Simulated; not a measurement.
# Ta3Ru: a response run at many settings

Aim: for Ta3Ru, vary one setting at a time.

Method: DFT PBEsol, scalar-relativistic, plane waves, PAW.

2 further runs of the same task are left out: 2 set aside as unsound or not needed.

## Step 1: The starting structure

Symmetry: Fm-3m, No. 225, cubic system. Conventional cell: a = 6.396 Å, b = 6.396 Å, c = 6.396 Å, α = 90.00°, β = 90.00°, γ = 90.00°. Around Ta (site symmetry -43m) lie 4 Ta at 2.77 Å and 4 Ru at 2.77 Å. Around Ta (site symmetry m-3m) lie 8 Ta at 2.77 Å. Ru (site symmetry m-3m) has 8 Ta at 2.77 Å as nearest neighbours.

As a file:

```xyz
4
Lattice="0.0000 3.1979 3.1979 3.1979 0.0000 3.1979 3.1979 3.1979 0.0000" Properties=species:S:1:pos:R:3 pbc="T T T"
Ta    1.5989    1.5989    1.5989
Ta    4.7968    4.7968    4.7968
Ta    3.1979    3.1979    3.1979
Ru    0.0000    0.0000    0.0000
```

It goes back to an entry of the Materials Project, which need not be the stable form.

This cell was relaxed beforehand with the same method: volume 16.35 Å³/atom, gap on the mesh none (metal).

## Step 2: The reference run: elastic constants

input.yaml

```yaml
crystal:
  lattice:
    - [0.0, 3.1978615627, 3.1978615627]
    - [3.1978615627, 0.0, 3.1978615627]
    - [3.1978615627, 3.1978615627, 0.0]
  atoms:
    - { symbol: Ta, position: [0.25, 0.25, 0.25] }
    - { symbol: Ta, position: [0.75, 0.75, 0.75] }
    - { symbol: Ta, position: [0.5, 0.5, 0.5] }
    - { symbol: Ru, position: [0.0, 0.0, 0.0] }
basis:
  ecutwfc: 420
kpoints:
  mp_grid: { grid: [12, 12, 12] }
hamiltonian:
  xc: pbesol
scf:
  occupations: { method: fermi_dirac, width: 0.15 }
output:
  forces: true
  stress: true
  eigenvalues: true
elastic:
  mode: relaxed_ion
  stencil: two_point
```

Command:

```bash
$ dft run input.yaml --threads 1 --pin off --max-ram 3072MiB --backend cpu --events-out ev --progress --plain --runs-dir out
```

Log, shortened:

```text
Warning: RAYON_NUM_THREADS=1 ignored (pool sized by the plan → 1); use --threads N
band count auto-derived: 36 (N_el = 55.0; filled up to band 28; 33 by the electrons, moments and atoms)
[...]
Pseudopotentials: kind: paw
Pseudopotential: Ta, paw, valence charge 13, recommended cutoff 420 eV (normal), Ta.paw
Pseudopotential: Ru, paw, valence charge 16, recommended cutoff 420 eV (normal), Ru.paw
Functional definition: PBEsol
[...]
Crystal: 4 atoms, lattice volume = 65.405 Å³
Basis set: ecut = 420 eV, 1243 PW (Γ), exchange–correlation on 64×64×64 points (8 copies of the dense FFT grid, shifted against one another)
Bands: 36, of which v1, the nominal top of the filled ones, is band 28 counted from 1 (27 counted from 0)
Symmetry: 48 space group operations
Space group: Fm-3m (ITA 225), of the structure as read, at distance tolerance 4.0e-5 Å
k-points: 72 of 1728
[...]
SCF iter   1: F=—  HF=-35236.965531 eV  |F-HF|=—  |Δ(HF+E_count)|=         —  Δρ=9.95e-3  dr2=1.05e-1  ethr=1.77e-3  ⟨swp⟩=5.0  Hψ=9259  notcnv=0
[...]
the search or the solves at the SCF's close seem to have found levels that the self-consistency loop had missed (the run counts 2). By its estimate they hold under 1e-12 electrons; where the run keeps them, the occupations were computed again with them
[...]
       165.248    392.122    165.248     -0.000      0.000      0.000
       165.248    165.248    392.122      0.000      0.000     -0.000
        -0.000      0.000     -0.000     83.142      0.000      0.000
        -0.000     -0.000      0.000      0.000     83.142      0.000
        -0.000      0.000      0.000     -0.000      0.000     83.142
  reference stress σ⁰ (GPa):      0.002      0.002      0.002     -0.000     -0.000     -0.000
  C* (energy form; C + prestress term) asymmetry max|C*_kj − C*_jk| = 5.684e-14 GPa — a small one proves nothing (zero by symmetry where the batch's group is 432, −43m or m−3m); a large one is finite-difference/SCF noise where every solve meets its electron count
  moduli (Voigt/Reuss/Hill, GPa): K = 240.87/240.87/240.87   G = 95.26/93.09/94.17   E = 249.95   ν = 0.327
  mechanically stable: yes (min eigenvalue of sym C = 83.14 GPa)
  strain η (Voigt 11):  stress-route row diagonal C_11 = 392.12 GPa, energy-path curvature d²(F+E_count+ΔE)/dδ²/Ω₀ = 391.97 GPa
         δ    σ_11 (GPa)             F (eV)   n_scf  n_hpsi   n_pw
    -2.000e-3      -0.7884      -35236.9535017       8   95956   1303   relax 0 steps, max|allowed force component| 1.11e-16 eV/Å
     2.000e-3       0.7801      -35236.9534973       6   74981   1303   relax 0 steps, max|allowed force component| 5.55e-17 eV/Å
  strain η (Voigt 23):  stress-route row diagonal C_44 = 83.14 GPa, energy-path curvature d²(F+E_count+ΔE)/dδ²/Ω₀ = 83.04 GPa
         δ    σ_23 (GPa)             F (eV)   n_scf  n_hpsi   n_pw
    -2.000e-3      -0.1663      -35236.9537491       8  146214   1303   relax 3 steps, max|allowed force component| 1.93e-8 eV/Å
     2.000e-3       0.1663      -35236.9537491       8  146158   1303   relax 2 steps, max|allowed force component| 4.63e-10 eV/Å
```

It took 2.3 min on 1 thread of Intel Xeon 6975P-C (Granite Rapids), shared host; peak memory 0.81 GiB.

What follows for a polycrystal (Hill averages; density 16.348 g/cm³):

| quantity | value |
| --- | --- |
| bulk modulus B | 240.9 GPa |
| shear modulus G | 94.2 GPa |
| B/G | 2.56 |
| universal anisotropy index | 0.12 |
| sound speeds v_l, v_t | 4734, 2400 m/s |
| Debye temperature Θ | 316 K |

Young's modulus by Cartesian direction:

| direction | E (GPa) |
| --- | --- |
| (1, 0, 0) | 294 |
| (0, 1, 0) | 294 |
| (0, 0, 1) | 294 |
| (1, 1, 0) | 238 |
| (1, 0, 1) | 238 |
| (0, 1, 1) | 238 |
| (1, 1, 1) | 224 |

## Step 3: The same with strain amplitude 0.005

Changes to input.yaml since step 2:

```diff
@@ -25 +25,2 @@
   stencil: two_point
+  amplitude: 0.005
```

Command:

```bash
$ dft run input.yaml --threads 1 --pin off --max-ram 3072MiB --backend cpu --events-out ev --progress --plain --runs-dir out
```

Log, shortened:

```text
[...]
SCF converged after 10 iterations
Free energy (F): -35236.953814 eV
[...]
E sigma→0 (E₀):  -35236.863122 eV
Entropy (-TS):   -0.181383 eV (-45.346 meV/atom)
Fermi energy:    20.432161 eV
[...]
--- Forces (eV/Å), atoms counted from 1 ---
  atom   1  Ta    -0.00000000     0.00000000    -0.00000000
  atom   2  Ta     0.00000000     0.00000000    -0.00000000
  atom   3  Ta     0.00000000    -0.00000000     0.00000000
  atom   4  Ru    -0.00000000    -0.00000000    -0.00000000
[...]
--- Stress (GPa, compression-positive) ---
       -0.002027       0.000000       0.000000
        0.000000      -0.002027       0.000000
        0.000000       0.000000      -0.002027
  P = ⅓ Tr σ = -0.0020 GPa (-0.020 kbar)
--- Band table (eV; the first three rows and the last of 72) ---
[...]
  moduli (Voigt/Reuss/Hill, GPa): K = 240.91/240.91/240.91   G = 95.27/93.10/94.19   E = 249.98   ν = 0.327
  mechanically stable: yes (min eigenvalue of sym C = 83.15 GPa)
  strain η (Voigt 11):  stress-route row diagonal C_11 = 392.18 GPa, energy-path curvature d²(F+E_count+ΔE)/dδ²/Ω₀ = 392.08 GPa
         δ    σ_11 (GPa)             F (eV)   n_scf  n_hpsi   n_pw
    -5.000e-3      -1.9975      -35236.9518001       9   98776   1301   relax 0 steps, max|allowed force component| 6.94e-17 eV/Å
     5.000e-3       1.9243      -35236.9518367       7   82369   1307   relax 0 steps, max|allowed force component| 5.55e-17 eV/Å
  strain η (Voigt 23):  stress-route row diagonal C_44 = 83.15 GPa, energy-path curvature d²(F+E_count+ΔE)/dδ²/Ω₀ = 83.08 GPa
         δ    σ_23 (GPa)             F (eV)   n_scf  n_hpsi   n_pw
    -5.000e-3      -0.4158      -35236.9533984       8  145630   1303   relax 3 steps, max|allowed force component| 3.48e-8 eV/Å
     5.000e-3       0.4158      -35236.9533984       8  147921   1303   relax 2 steps, max|allowed force component| 2.34e-8 eV/Å
```

Run time: 2.1 min. Hardware: 1 thread of Intel Xeon 6975P-C (Granite Rapids), shared host; peak memory 0.82 GiB.

## Step 4: Changed: k mesh 4×4×4

Changes to input.yaml since step 3:

```diff
@@ -13,3 +13,3 @@
 kpoints:
-  mp_grid: { grid: [12, 12, 12] }
+  mp_grid: { grid: [4, 4, 4] }
 hamiltonian:
@@ -25,2 +25 @@
   stencil: two_point
-  amplitude: 0.005
```

Command:

```bash
$ dft run input.yaml --threads 1 --pin off --max-ram 3072MiB --backend cpu --events-out ev --progress --plain --runs-dir out
```

Log, shortened:

```text
Warning: RAYON_NUM_THREADS=1 ignored (pool sized by the plan → 1); use --threads N
band count auto-derived: 36 (N_el = 55.0; filled up to band 28; 33 by the electrons, moments and atoms)
[...]
[... 4 set-up lines as earlier in the session ...]
[...]
Crystal: 4 atoms, lattice volume = 65.405 Å³
Basis set: ecut = 420 eV, 1243 PW (Γ), exchange–correlation on 64×64×64 points (8 copies of the dense FFT grid, shifted against one another)
Bands: 36, of which v1, the nominal top of the filled ones, is band 28 counted from 1 (27 counted from 0)
[... 2 set-up lines as earlier in the session ...]
k-points: 8 of 64
[...]
  moduli (Voigt/Reuss/Hill, GPa): K = 244.89/244.89/244.89   G = 86.93/83.85/85.39   E = 229.51   ν = 0.344
  mechanically stable: yes (min eigenvalue of sym C = 73.05 GPa)
  strain η (Voigt 11):  stress-route row diagonal C_11 = 388.58 GPa, energy-path curvature d²(F+E_count+ΔE)/dδ²/Ω₀ = 388.30 GPa
         δ    σ_11 (GPa)             F (eV)   n_scf  n_hpsi   n_pw
    -2.000e-3      -1.4386      -35236.9363356       8    7644   1298   relax 0 steps, max|allowed force component| 5.55e-17 eV/Å
     2.000e-3       0.1157      -35236.9374140       6    5958   1299   relax 0 steps, max|allowed force component| 5.55e-17 eV/Å
  strain η (Voigt 23):  stress-route row diagonal C_44 = 73.05 GPa, energy-path curvature d²(F+E_count+ΔE)/dδ²/Ω₀ = 73.19 GPa
         δ    σ_23 (GPa)             F (eV)   n_scf  n_hpsi   n_pw
    -2.000e-3      -0.1461      -35236.9371208       8    9265   1298   relax 3 steps, max|allowed force component| 4.94e-8 eV/Å
     2.000e-3       0.1461      -35236.9371208       8    9301   1298   relax 2 steps, max|allowed force component| 4.57e-9 eV/Å
```

It took 12 s on 1 thread of Intel Xeon 6975P-C (Granite Rapids), shared host; peak memory 0.43 GiB.

## Step 5: Trial: k mesh 6×6×6

Changes to input.yaml since step 4:

```diff
@@ -13,3 +13,3 @@
 kpoints:
-  mp_grid: { grid: [4, 4, 4] }
+  mp_grid: { grid: [6, 6, 6] }
 hamiltonian:
```

Command:

```bash
$ dft run input.yaml --threads 1 --pin off --max-ram 3072MiB --backend cpu --events-out ev --progress --plain --runs-dir out
```

Log, shortened:

```text
Warning: RAYON_NUM_THREADS=1 ignored (pool sized by the plan → 1); use --threads N
band count auto-derived: 36 (N_el = 55.0; filled up to band 28; 33 by the electrons, moments and atoms)
[...]
[... 4 set-up lines as earlier in the session ...]
[...]
Crystal: 4 atoms, lattice volume = 65.405 Å³
Basis set: ecut = 420 eV, 1243 PW (Γ), exchange–correlation on 64×64×64 points (8 copies of the dense FFT grid, shifted against one another)
Bands: 36, of which v1, the nominal top of the filled ones, is band 28 counted from 1 (27 counted from 0)
[... 2 set-up lines as earlier in the session ...]
k-points: 16 of 216
[...]
  moduli (Voigt/Reuss/Hill, GPa): K = 239.76/239.76/239.76   G = 97.58/95.75/96.66   E = 255.63   ν = 0.322
  mechanically stable: yes (min eigenvalue of sym C = 86.35 GPa)
  strain η (Voigt 11):  stress-route row diagonal C_11 = 392.31 GPa, energy-path curvature d²(F+E_count+ΔE)/dδ²/Ω₀ = 392.07 GPa
         δ    σ_11 (GPa)             F (eV)   n_scf  n_hpsi   n_pw
    -2.000e-3      -0.6848      -35236.9517581       8   17656   1303   relax 0 steps, max|allowed force component| 5.55e-17 eV/Å
     2.000e-3       0.8845      -35236.9516010       6   13733   1303   relax 0 steps, max|allowed force component| 5.55e-17 eV/Å
  strain η (Voigt 23):  stress-route row diagonal C_44 = 86.35 GPa, energy-path curvature d²(F+E_count+ΔE)/dδ²/Ω₀ = 86.15 GPa
         δ    σ_23 (GPa)             F (eV)   n_scf  n_hpsi   n_pw
    -2.000e-3      -0.1727      -35236.9519314       8   23867   1303   relax 3 steps, max|allowed force component| 1.14e-8 eV/Å
     2.000e-3       0.1727      -35236.9519314       8   23910   1303   relax 2 steps, max|allowed force component| 4.04e-9 eV/Å
```

Run time: 25 s. Hardware: 1 thread of Intel Xeon 6975P-C (Granite Rapids), shared host; peak memory 0.48 GiB.

(Part 1 of 2 ends here.)
